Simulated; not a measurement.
# AlAs+ (quartet): one geometry, many settings at distance Al1–As2 = 2.315 Å

Aim: run AlAs+ (quartet) at one geometry under a spread of methods and options, and see what each costs and gives.

Program: an electronic-structure code, Gaussian basis. Level of theory: the settings change from run to run. These are calculated values, not measurements.

16 further runs of the same task are left out: 2 for a known fault of the program, 13 that didn't finish, 1 set aside as unsound or not needed.

### 1 What is computed

The geometry derives from a PBE0/def2-TZVP stationary point (not a proven minimum). One bond is set to the value named and the two fragments are kept rigid. No spin-orbit coupling is included. The filled d shell of As may be among the frozen orbitals whatever the setting's name suggests; the logs give the count.

2 atoms, charge 1, spin multiplicity 4.

Atoms are counted from 1 here; the program's logs count them from 0.

Bond lengths: Al1–As2 2.315 Å.

### 2 CCSDT/cc-pVDZ

The input, in.yaml:

```yaml
crystal:
  periodic: [false, false, false]
  atoms:
    - {symbol: Al, position_ang: [0.000000, 0.000000, 0.000000]}
    - {symbol: As, position_ang: [0.000000, 0.000000, 2.315000]}
basis:
  gaussian: {orbitals: cc-pVDZ}
total_charge: 1
magnetization: {spin_polarized: true, initial_magnetization: 3}
hamiltonian: {xc: {name: PBE0}}
correlation: {method: ccsdt, electrons: outside_noble_gas}
```

Started as:

```
$ dft run in.yaml --threads 1 --pin off --events-out ev --progress --plain --max-ram 2393MiB
```

The program printed (excerpt; [...] marks lines left out):

```text
Functional definition: PBE0
  name "PBE0"
  cite "Adamo & Barone, J. Chem. Phys. 110, 6158 (1999) doi:10.1063/1.478522"
  cite "Perdew, Burke & Ernzerhof, Phys. Rev. Lett. 77, 3865 (1996) doi:10.1103/PhysRevLett.77.3865"
  parent pbe
[...]
848 factors; integrals over basis functions are off by at most 1.8e-7 eV
[...]
mean field -67417.75849693 eV, -2477.5569273642 hartree, gradient 2.8e-6 eV, S^2 3.756928; 0 other end points of the search recorded, 0 dependent functions left out
19 core orbitals not correlated: weight in the atoms' cores, before any rotation towards them, 1.000 or more for the frozen orbitals, at most 0.000 for the correlated occupied ones
reference -67370.32896013 eV, -2475.8139240356 hartree; 5, 2 occupied and 21, 24 virtual orbitals, 848 factors
second order -2.57641718 eV of doubles, -0.10032809 eV of singles
cycle   1  -3.07655042 eV  change   -4.0e-1 eV  update   7.1e-2
[...]
cycle  16  -3.39014253 eV  change   -8.5e-8 eV  update   2.5e-7
Total energy: -67373.71910265 eV, -2475.9385094754 hartree
```

Wall time 3 s (1 thread of Arm Neoverse V2, shared host).

From the report: ⟨S²⟩ of the determinant 3.757 (pure quartet: 3.75); correlation -3.3901 eV; T1 0.017; largest double amplitude 0.08. The orbitals are Kohn-Sham ones, so correlation energy and T1 don't compare with those on Hartree-Fock orbitals.

### 3 CCSDT on ROHF/cc-pVDZ

in.yaml, as its differences from that of step 2:

```diff
@@ -8,4 +8,4 @@
 total_charge: 1
-magnetization: {spin_polarized: true, initial_magnetization: 3}
-hamiltonian: {xc: {name: PBE0}}
+magnetization: {spin_polarized: false, initial_magnetization: 3}
 correlation: {method: ccsdt, electrons: outside_noble_gas}
+scf: {lower_state_search: full}
```

Launched as before.

The program printed (excerpt; [...] marks lines left out):

```text
Functional definition: HF
  name "HF"
  cite "Fock, Z. Phys. 61, 126 (1930) doi:10.1007/BF01340294"
  parent pbe
[...]
848 factors; integrals over basis functions are off by at most 1.8e-7 eV
[...]
mean field -67370.43690073 eV, -2475.8178907796 hartree, gradient 2.8e-6 eV, S^2 3.750000; 9 other end points of the search recorded, 0 dependent functions left out
determinant -67370.43690073 eV, -2475.8178907796 hartree, with singles and doubles -67373.71158312 eV, -2475.9382331379 hartree
determinant -67367.46848063 eV, -2475.7088033529 hartree, with singles and doubles -67370.60854623 eV, -2475.8241986354 hartree
19 core orbitals not correlated: weight in the atoms' cores, before any rotation towards them, 1.000 or more for the frozen orbitals, at most 0.000 for the correlated occupied ones
reference -67370.43690073 eV, -2475.8178907796 hartree; 5, 2 occupied and 21, 24 virtual orbitals, 848 factors
second order -2.52079286 eV of doubles, -0.09470571 eV of singles
cycle   1  -3.06129414 eV  change   -4.4e-1 eV  update   7.7e-2
[...]
cycle  16  -3.41298008 eV  change   -4.6e-8 eV  update   2.7e-7
Total energy: -67373.84988081 eV, -2475.9433154842 hartree
```

Wall time 3.9 s (1 thread of Arm Neoverse V2, shared host).

From the report: correlation -3.4130 eV; T1 0.038; largest double amplitude 0.08.

### 4 MRCISD+Q(3,8)/cc-pVDZ

in.yaml, as its differences from that of step 3:

```diff
@@ -9,3 +9,2 @@
 magnetization: {spin_polarized: false, initial_magnetization: 3}
-correlation: {method: ccsdt, electrons: outside_noble_gas}
-scf: {lower_state_search: full}
+correlation: {method: fic_mrcisd_q, electrons: outside_noble_gas, active_space: {window: {electrons: 3, orbitals: 8}}}
```

Same command.

The program printed (excerpt; [...] marks lines left out):

```text
Functional definition: HF
  name "HF"
  cite "Fock, Z. Phys. 61, 126 (1930) doi:10.1007/BF01340294"
  parent pbe
[...]
511 factors; integrals over basis functions are off by at most 6.8e-4 eV
[...]
mean field -67370.43687025 eV, -2475.8178896594 hartree, gradient 3.0e-6 eV, S^2 3.750000; 2 other end points of the search recorded, 0 dependent functions left out
reference -67370.43687025 eV, -2475.8178896594 hartree; 24, 21 occupied and 21, 24 virtual orbitals, 511 factors
state -67370.69261281 eV, -2475.8272880253 hartree
contracted CI cycle   1: correlation 0.00000000 eV, 0.0000000000 hartree, residual 1.02e1 eV
contracted CI cycle   2: correlation -2.68021814 eV, -0.0984962000 hartree, residual 2.56e0 eV
contracted CI cycle   3: correlation -2.87112421 eV, -0.1055118684 hartree, residual 9.66e-1 eV
contracted CI cycle   4: correlation -2.90172144 eV, -0.1066362959 hartree, residual 3.98e-1 eV
contracted CI cycle   5: correlation -2.90622220 eV, -0.1068016961 hartree, residual 1.52e-1 eV
contracted CI cycle   6: correlation -2.90691213 eV, -0.1068270503 hartree, residual 5.61e-2 eV
contracted CI cycle   7: correlation -2.90701427 eV, -0.1068308038 hartree, residual 2.16e-2 eV
contracted CI cycle   8: correlation -2.90702832 eV, -0.1068313203 hartree, residual 7.60e-3 eV
contracted CI cycle   9: correlation -2.90703006 eV, -0.1068313842 hartree, residual 2.94e-3 eV
contracted CI cycle  10: correlation -2.90703031 eV, -0.1068313934 hartree, residual 1.06e-3 eV
state -67370.69261281 eV, -2475.8272880253 hartree; corrected -67373.89074815 eV, -2475.9448173311 hartree
Total energy: -67373.89074815 eV, -2475.9448173311 hartree
```

Wall time 4.5 s (1 thread of Arm Neoverse V2, shared host).

From the report: 17 determinants; active occupations 0.99, 0.99, 0.99, 0.00, 0.00, 0.00, 0.00, 0.00.

### 5 MRCISD+Q(5,6)/cc-pVDZ

in.yaml, as its differences from that of step 4:

```diff
@@ -9,2 +9,2 @@
 magnetization: {spin_polarized: false, initial_magnetization: 3}
-correlation: {method: fic_mrcisd_q, electrons: outside_noble_gas, active_space: {window: {electrons: 3, orbitals: 8}}}
+correlation: {method: fic_mrcisd_q, electrons: outside_noble_gas, active_space: {window: {electrons: 5, orbitals: 6}, states: [{multiplicity: 4, weights: [1, 1, 0.5]}]}}
```

Same command.

The program printed (excerpt; [...] marks lines left out):

```text
Functional definition: HF
  name "HF"
  cite "Fock, Z. Phys. 61, 126 (1930) doi:10.1007/BF01340294"
  parent pbe
[...]
848 factors; integrals over basis functions are off by at most 1.8e-7 eV
[...]
mean field -67370.43690073 eV, -2475.8178907796 hartree, gradient 2.8e-6 eV, S^2 3.750000; 2 other end points of the search recorded, 0 dependent functions left out
reference -67370.43690073 eV, -2475.8178907796 hartree; 24, 21 occupied and 21, 24 virtual orbitals, 848 factors
state -67370.94842075 eV, -2475.8366887936 hartree
state -67368.32471871 eV, -2475.7402695220 hartree
state -67368.29032921 eV, -2475.7390057312 hartree
contracted CI cycle   1: correlation 0.00000000 eV, 0.0000000000 hartree, residual 1.02e1 eV
contracted CI cycle   2: correlation -2.60530748 eV, -0.0957432838 hartree, residual 1.64e0 eV
[...]
contracted CI cycle   1: correlation 0.00000000 eV, 0.0000000000 hartree, residual 9.93e0 eV
contracted CI cycle   2: correlation -2.47608419 eV, -0.0909944155 hartree, residual 1.49e0 eV
contracted CI cycle   3: correlation -2.53791094 eV, -0.0932665067 hartree, residual 3.79e-1 eV
contracted CI cycle   4: correlation -2.54275478 eV, -0.0934445146 hartree, residual 1.26e-1 eV
contracted CI cycle   5: correlation -2.54329646 eV, -0.0934644210 hartree, residual 4.68e-2 eV
contracted CI cycle   6: correlation -2.54337287 eV, -0.0934672289 hartree, residual 1.93e-2 eV
contracted CI cycle   7: correlation -2.54338517 eV, -0.0934676811 hartree, residual 6.95e-3 eV
contracted CI cycle   8: correlation -2.54338675 eV, -0.0934677392 hartree, residual 2.41e-3 eV
contracted CI cycle   9: correlation -2.54338692 eV, -0.0934677455 hartree, residual 7.05e-4 eV
state -67368.29032921 eV, -2475.7390057312 hartree; corrected -67371.02812834 eV, -2475.8396179934 hartree
Total energy: -67372.15190739 eV, -2475.8809161117 hartree
```

Wall time 3.2 s (1 thread of Arm Neoverse V2, shared host).

From the report: 46 determinants; active occupations (of the averaged states) 1.61, 1.14, 1.07, 0.75, 0.27, 0.15.

### 6 CCSDT on ROHF/def2-mTZVP

The input, in.yaml:

```yaml
crystal:
  periodic: [false, false, false]
  atoms:
    - {symbol: Al, position_ang: [0.000000, 0.000000, 0.000000]}
    - {symbol: As, position_ang: [0.000000, 0.000000, 2.315000]}
basis:
  gaussian: {orbitals: def2-mTZVP}
total_charge: 1
magnetization: {spin_polarized: false, initial_magnetization: 3}
correlation: {method: ccsdt, electrons: outside_noble_gas, diis_vectors: 2}
output: {forces: true}
```

Launched as before.

The program printed (excerpt; [...] marks lines left out):

```text
Functional definition: HF
  name "HF"
  cite "Fock, Z. Phys. 61, 126 (1930) doi:10.1007/BF01340294"
  parent pbe
[...]
789 factors; integrals over basis functions are off by at most 1.4e-7 eV
[...]
mean field -67371.10396977 eV, -2475.8424051145 hartree, gradient 4.8e-6 eV, S^2 3.750000; 4 other end points of the search recorded, 0 dependent functions left out
determinant -67371.10396977 eV, -2475.8424051145 hartree, with singles and doubles -67374.46704974 eV, -2475.9659960240 hartree
determinant -67368.07306963 eV, -2475.7310215889 hartree, with singles and doubles -67371.25893864 eV, -2475.8481001154 hartree
determinant -67367.64733002 eV, -2475.7153759468 hartree, with singles and doubles -67371.17731089 eV, -2475.8451003512 hartree
19 core orbitals not correlated: weight in the atoms' cores, before any rotation towards them, 1.000 or more for the frozen orbitals, at most 0.000 for the correlated occupied ones
reference -67371.10396977 eV, -2475.8424051145 hartree; 5, 2 occupied and 34, 37 virtual orbitals, 789 factors
second order -2.60513560 eV of doubles, -0.09938912 eV of singles
cycle   1  -3.12888019 eV  change   -4.2e-1 eV  update   7.4e-2
[...]
cycle  23  -3.47796333 eV  change   -3.8e-7 eV  update   5.3e-7
[...]
Total energy: -67374.58193310 eV, -2475.9702179095 hartree
Atom 0 at     0.000000     0.000000     0.000000 Å, force     0.000000     0.000000    -2.360154 eV/Å
Atom 1 at     0.000000     0.000000     2.315000 Å, force    -0.000000    -0.000000     2.360154 eV/Å
Dipole moment:    -0.000000    -0.000000    -0.912324 e Å
```

Run time: 35 s. Hardware: 1 thread of Arm Neoverse V2, shared host; peak memory 0.52 GiB.

From the report: correlation -3.4780 eV; T1 0.036; largest double amplitude 0.08.

### 7 All runs side by side

Where basis and cores are those of an earlier FCI/cc-pVDZ run (-67373.8579 eV), and the state is the same kind, the miss against it is given.

```csv
level,correlated,functions,energy (eV),from FCI (meV),time
CCSDT/cc-pVDZ (on PBE0 orbitals),outside noble gas,45,-67373.7191,138.8,3 s
CCSDT on ROHF/cc-pVDZ,outside noble gas,45,-67373.8499,8.0,3.9 s
"MRCISD+Q(3,8)/cc-pVDZ",outside noble gas,45,-67373.8907,-32.9,4.5 s
"MRCISD+Q(5,6)/cc-pVDZ (mean of several states)",outside noble gas,45,-67372.1519,,3.2 s
CCSDT on ROHF/def2-mTZVP,outside noble gas,58,-67374.5819,,35 s
```

### 8 What came out

| quantity | value |
| --- | --- |
| runs | 5 |
| quickest | CCSDT/cc-pVDZ (on PBE0 orbitals), 3 s |
| slowest | CCSDT on ROHF/def2-mTZVP, 35 s |

Total energies in different bases, with other cores or another treatment of relativity can't be set against each other. CCSDT on ROHF/def2-mTZVP took 12 times as long as CCSDT/cc-pVDZ (on PBE0 orbitals); the jobs differ in more than the method. Among the correlated runs with a miss given, it spans -33 to +139 meV. Cores frozen from Kohn-Sham orbitals shift the total energy.
